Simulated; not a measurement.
# CH6FNSi: reading failed and doubtful runs

Aim: try 3 inputs for CH6FNSi as typed, read how each ends, and find what has to change.

The runs use an electronic-structure code, Gaussian basis; the settings change from run to run.

### Step 1. The molecule

The geometry comes from an earlier relaxation with PBE0-D4 in a triple-zeta def2 set; it is a stationary point, not always the lowest conformer.

SMILES `NC[SiH2]F`, 10 atoms, charge 0, spin multiplicity 1.

Atoms are counted from 1 here; the program's logs count them from 0.

Bond lengths: N1–C2 1.462 Å, N1–H5 1.011 Å, N1–H6 1.011 Å, C2–Si3 1.870 Å, C2–H7 1.094 Å, C2–H8 1.100 Å, Si3–F4 1.606 Å, Si3–H9 1.487 Å, Si3–H10 1.482 Å. Angles: C2–N1–H5 111.1°, C2–N1–H6 111.9°, H5–N1–H6 107.4°, N1–C2–Si3 105.0°, N1–C2–H7 108.8°, N1–C2–H8 115.6°, Si3–C2–H7 107.8°, Si3–C2–H8 112.8°, H7–C2–H8 106.6°, C2–Si3–F4 110.6°, C2–Si3–H9 109.6°, C2–Si3–H10 110.9°, F4–Si3–H9 107.6°, F4–Si3–H10 107.8°, H9–Si3–H10 110.3°.

### Step 2. Try 1

Input file in.yaml:

```yaml
crystal:
  periodic: [false, false, false]
  atoms:
    - {symbol: N, position_ang: [-0.251999, 1.317857, 0.452710]}
    - {symbol: C, position_ang: [-0.578509, -0.120666, 0.410025]}
    - {symbol: Si, position_ang: [0.748524, -0.881507, -0.577076]}
    - {symbol: F, position_ang: [0.451645, -2.403261, -0.840598]}
    - {symbol: H, position_ang: [-0.480249, 1.802230, -0.393547]}
    - {symbol: H, position_ang: [-0.787365, 1.824754, 1.149614]}
    - {symbol: H, position_ang: [-0.559709, -0.470412, 1.446332]}
    - {symbol: H, position_ang: [-1.560722, -0.358965, 0.029604]}
    - {symbol: H, position_ang: [0.874749, -0.191939, -1.892785]}
    - {symbol: H, position_ang: [2.041388, -0.827325, 0.150767]}
basis:
  gaussian: {orbitals: "6-31G*"}
total_charge: -1
magnetization: {spin_polarized: true, initial_magnetization: 1}
hamiltonian: {xc: {name: wB97X-D}}
```

Launch:

```console
$ dft run in.yaml --threads 2 --pin off --events-out ev --progress --plain --max-ram 4352MiB
```

Output:

```text
Error: YAML parse error: error: line 18 column 19: hamiltonian.xc: no functional is named "wB97X-D"; the names, which are not case-sensitive, are SVWN5, SPW92, PBE, PBE0, PBEsol, revPBE, revPBE0, RPBE, rPW86-PBE, HSE06, wPBEh, LC-wPBE, HISS, HF, BLYP, B3LYP, B3LYP5, BHLYP, CAM-B3LYP, r2SCAN, r2SCANh, r2SCAN0, r2SCAN50, B97, wB97, wB97X, wB97X-V, B97M-V, wB97M-V, B2PLYP, B2GP-PLYP, PBE0-DH, PBE-QIDH
  --> <input>:18:19
   |
16 | total_charge: -1
17 | magnetization: {spin_polarized: true, initial_magnetization: 1}
18 | hamiltonian: {xc: {name: wB97X-D}}
   |                   ^ hamiltonian.xc: no functional is named "wB97X-D"; the names, which are not case-sensitive, are SVWN5, SPW92, PBE, PBE0, PBEsol, revPBE, revPBE0, RPBE, rPW86-PBE, HSE06, wPBEh, LC-wPBE, HISS, HF, BLYP, B3LYP, B3LYP5, BHLYP, CAM-B3LYP, r2SCAN, r2SCANh, r2SCAN0, r2SCAN50, B97, wB97, wB97X, wB97X-V, B97M-V, wB97M-V, B2PLYP, B2GP-PLYP, PBE0-DH, PBE-QIDH
```

Wall time 0.05 s (2 threads of Arm Neoverse V1, shared host).

What is wrong: Refused before any calculation. The method's name isn't one that the program takes here. It also asks for charge -1 and multiplicity 2, another species or state than the molecule above. Its coordinates are also moved off the relaxed structure. To mend it, name a functional that the program knows, and set charge and spin to those of the species named.

### Step 3. Try 2

Input file in.yaml:

```yaml
crystal:
  periodic: [false, false, false]
  atoms:
    - {symbol: N, position_ang: [-0.484175, 2.566341, 0.878989]}
    - {symbol: C, position_ang: [-1.086949, -0.129573, 0.829413]}
    - {symbol: Si, position_ang: [1.498266, -1.608564, -1.073595]}
    - {symbol: F, position_ang: [0.845239, -4.505858, -1.695252]}
    - {symbol: H, position_ang: [-0.844967, 3.382084, -0.811473]}
    - {symbol: H, position_ang: [-1.506226, 3.500904, 2.195767]}
    - {symbol: H, position_ang: [-0.963584, -0.876419, 2.753697]}
    - {symbol: H, position_ang: [-2.980935, -0.611595, 0.124050]}
    - {symbol: H, position_ang: [1.757224, -0.253725, -3.520780]}
    - {symbol: H, position_ang: [3.923146, -1.560157, 0.324854]}
basis:
  gaussian: {orbitals: def2-TZVPD}
magnetization: {spin_polarized: true, initial_magnetization: 2}
hamiltonian: {xc: {name: HF}}
correlation: {method: mp2}
output: {forces: true}
```

Same command.

Output:

```text
Functional definition: HF
  name "HF"
  cite "Fock, Z. Phys. 61, 126 (1930) doi:10.1007/BF01340294"
  parent pbe
  exchange = exact_x
  correlation = 0
1431 factors; integrals over basis functions are off by at most 1.2e-3 eV
mean field evaluation 1: about -13131.1244 eV, gradient 3.8e1 eV
mean field evaluation 2: about -13131.1249 eV, gradient 3.8e1 eV
mean field evaluation 4: about -13139.3267 eV, gradient 2.2e1 eV
mean field evaluation 8: about -13147.0490 eV, gradient 6.5e0 eV
mean field evaluation 16: about -13152.2912 eV, gradient 2.1e0 eV
mean field evaluation 32: about -13140.2635 eV, gradient 3.0e1 eV
mean field evaluation 64: about -13153.1502 eV, gradient 4.9e-2 eV
mean field evaluation 96: about -13153.1206 eV, gradient 1.4e-2 eV
mean field evaluation 128: about -13153.3030 eV, gradient 9.7e-2 eV
mean field evaluation 160: about -13153.0845 eV, gradient 1.0e0 eV
mean field evaluation 192: about -13153.1923 eV, gradient 1.6e0 eV
Error: SIGTERM received: run cancelled behind 215 evaluations of the mean field
```

Run time: 91 s. Hardware: 2 threads of Arm Neoverse V1, shared host.

What is wrong: Time ran out. The coordinates are in bohr but typed as ångström. The shortest distance is 1.91 Å (N1–H6), against 1.01 Å in the relaxed molecule. It also asks for charge 0 and multiplicity 3, another species or state than the molecule above. To mend it, take the coordinates from the file in ångström, and set charge and spin to those of the species named.

### Step 4. Try 3

Input file in.yaml:

```yaml
crystal:
  periodic: [false, false, false]
  atoms:
    - {symbol: N, position_ang: [-0.484175, 2.566341, 0.878989]}
    - {symbol: C, position_ang: [-1.086949, -0.129573, 0.829413]}
    - {symbol: Si, position_ang: [1.498266, -1.608564, -1.073595]}
    - {symbol: F, position_ang: [0.845239, -4.505858, -1.695252]}
    - {symbol: H, position_ang: [-0.844967, 3.382084, -0.811473]}
    - {symbol: H, position_ang: [-1.506226, 3.500904, 2.195767]}
    - {symbol: H, position_ang: [-0.963584, -0.876419, 2.753697]}
    - {symbol: H, position_ang: [-2.980935, -0.611595, 0.124050]}
    - {symbol: H, position_ang: [1.757224, -0.253725, -3.520780]}
    - {symbol: H, position_ang: [3.923146, -1.560157, 0.324854]}
basis:
  gaussian: {orbitals: def2-TZVPP, point_charges: [{charge: 0.50, position_ang: [6.852, 0.059, -0.868]}]}
total_charge: -1
magnetization: {spin_polarized: true, initial_magnetization: 1}
hamiltonian: {xc: {name: BLYP}, dispersion: d4}
scf: {lower_state_search: full}
output: {forces: true}
```

The command is unchanged.

Output:

```text
Functional definition: BLYP
  name "BLYP"
  cite "Becke, Phys. Rev. A 38, 3098 (1988) doi:10.1103/PhysRevA.38.3098"
  cite "Lee, Yang & Parr, Phys. Rev. B 37, 785 (1988) doi:10.1103/PhysRevB.37.785"
  parameter beta = 0.0042
  parameter a = 0.04918
  parameter b = 0.132
  parameter c = 0.2533
  parameter d = 0.349
  exchange = b88_x(beta = beta)
  correlation = lyp_c(a = a, b = b, c = c, d = d)
1133 factors; their error is unknown
mean field evaluation 1: about -13185.5145 eV, gradient 3.2e1 eV
mean field evaluation 2: about -12668.8185 eV, gradient 1.9e2 eV
mean field evaluation 4: about -12893.1738 eV, gradient 1.9e2 eV
mean field evaluation 8: about -13196.1128 eV, gradient 1.4e1 eV
mean field evaluation 16: about -13198.4776 eV, gradient 5.2e-3 eV
mean field evaluation 32: about -13164.2170 eV, gradient 7.5e1 eV
mean field evaluation 64: about -13150.0932 eV, gradient 6.8e1 eV
mean field evaluation 96: about -13186.3836 eV, gradient 3.8e1 eV
mean field evaluation 128: about -13190.8268 eV, gradient 2.1e1 eV
mean field evaluation 160: about -13197.6486 eV, gradient 2.0e0 eV
mean field evaluation 192: about -13093.7238 eV, gradient 9.1e1 eV
mean field evaluation 224: about -13162.0313 eV, gradient 5.2e1 eV
mean field evaluation 256: about -13165.4621 eV, gradient 5.2e1 eV
mean field evaluation 288: about -13164.6730 eV, gradient 5.1e1 eV
mean field evaluation 320: about -13160.8548 eV, gradient 5.2e1 eV
mean field evaluation 352: about -13195.4665 eV, gradient 2.1e0 eV
mean field evaluation 384: about -13175.3976 eV, gradient 4.9e1 eV
mean field evaluation 416: about -13198.2005 eV, gradient 8.2e-2 eV
mean field -13198.47759840 eV, -485.0351054919 hartree, gradient 1.5e-5 eV, S^2 2.294915; 16 other end points of the search recorded, 0 dependent functions left out
the calculation of the forces begins
reference -13198.47812704 eV, -485.0351249190 hartree; 22, 21 occupied and 197, 198 virtual orbitals, 1133 factors
Total energy: -13198.82396984 eV, -485.0478344074 hartree
Atom 0 at    -0.484175     2.566341     0.878989 Å, force    -1.620362     1.434326    -0.416287 eV/Å
Atom 1 at    -1.086949    -0.129573     0.829413 Å, force    -1.167088    -0.865824     0.924447 eV/Å
Atom 2 at     1.498266    -1.608564    -1.073595 Å, force     0.258485    -0.670261    -0.315909 eV/Å
Atom 3 at     0.845239    -4.505858    -1.695252 Å, force     0.401965     1.510737     0.305421 eV/Å
Atom 4 at    -0.844967     3.382084    -0.811473 Å, force     0.327271    -0.984537     2.200535 eV/Å
Atom 5 at    -1.506226     3.500904     2.195767 Å, force     1.194627    -1.133392    -1.778702 eV/Å
Atom 6 at    -0.963584    -0.876419     2.753697 Å, force    -0.238115     0.806334    -2.109237 eV/Å
Atom 7 at    -2.980935    -0.611595     0.124050 Å, force     1.999976     0.484692     0.850255 eV/Å
Atom 8 at     1.757224    -0.253725    -3.520780 Å, force    -0.043544    -0.548271     0.987444 eV/Å
Atom 9 at     3.923146    -1.560157     0.324854 Å, force    -0.929179     0.051619    -0.688138 eV/Å
Dipole moment:    -0.410161     0.913595     0.097308 e Å
```

It took 56 s on 2 threads of Arm Neoverse V1, shared host; peak memory 0.5 GiB.

Diagnosis: It ended without an error, which proves nothing about the input. The coordinates are in bohr but typed as ångström. The shortest distance is 1.91 Å (N1–H6), against 1.01 Å in the relaxed molecule. It also asks for charge -1 and multiplicity 2, another species or state than the molecule above. Its energy is no property of the relaxed molecule. To mend it, take the coordinates from the file in ångström, and remove the point charge, and set charge and spin to those of the species named.

### Step 5. Summary

```
try            level      ended                                                    cause    time
  1   wB97X-D/6-31G*    refused  the method's name isn't one that the program takes here  0.05 s
  2   MP2/def2-TZVPD    timeout        the coordinates are in bohr but typed as ångström    91 s
  3  BLYP/def2-TZVPP  converged        the coordinates are in bohr but typed as ångström    56 s
```

In words: 1 refused, 1 timeout, 1 converged. A refusal costs next to no computing time. The dangerous case is the input that converges on a wrong geometry, charge, spin, basis or grid: often only a look at the input shows it.
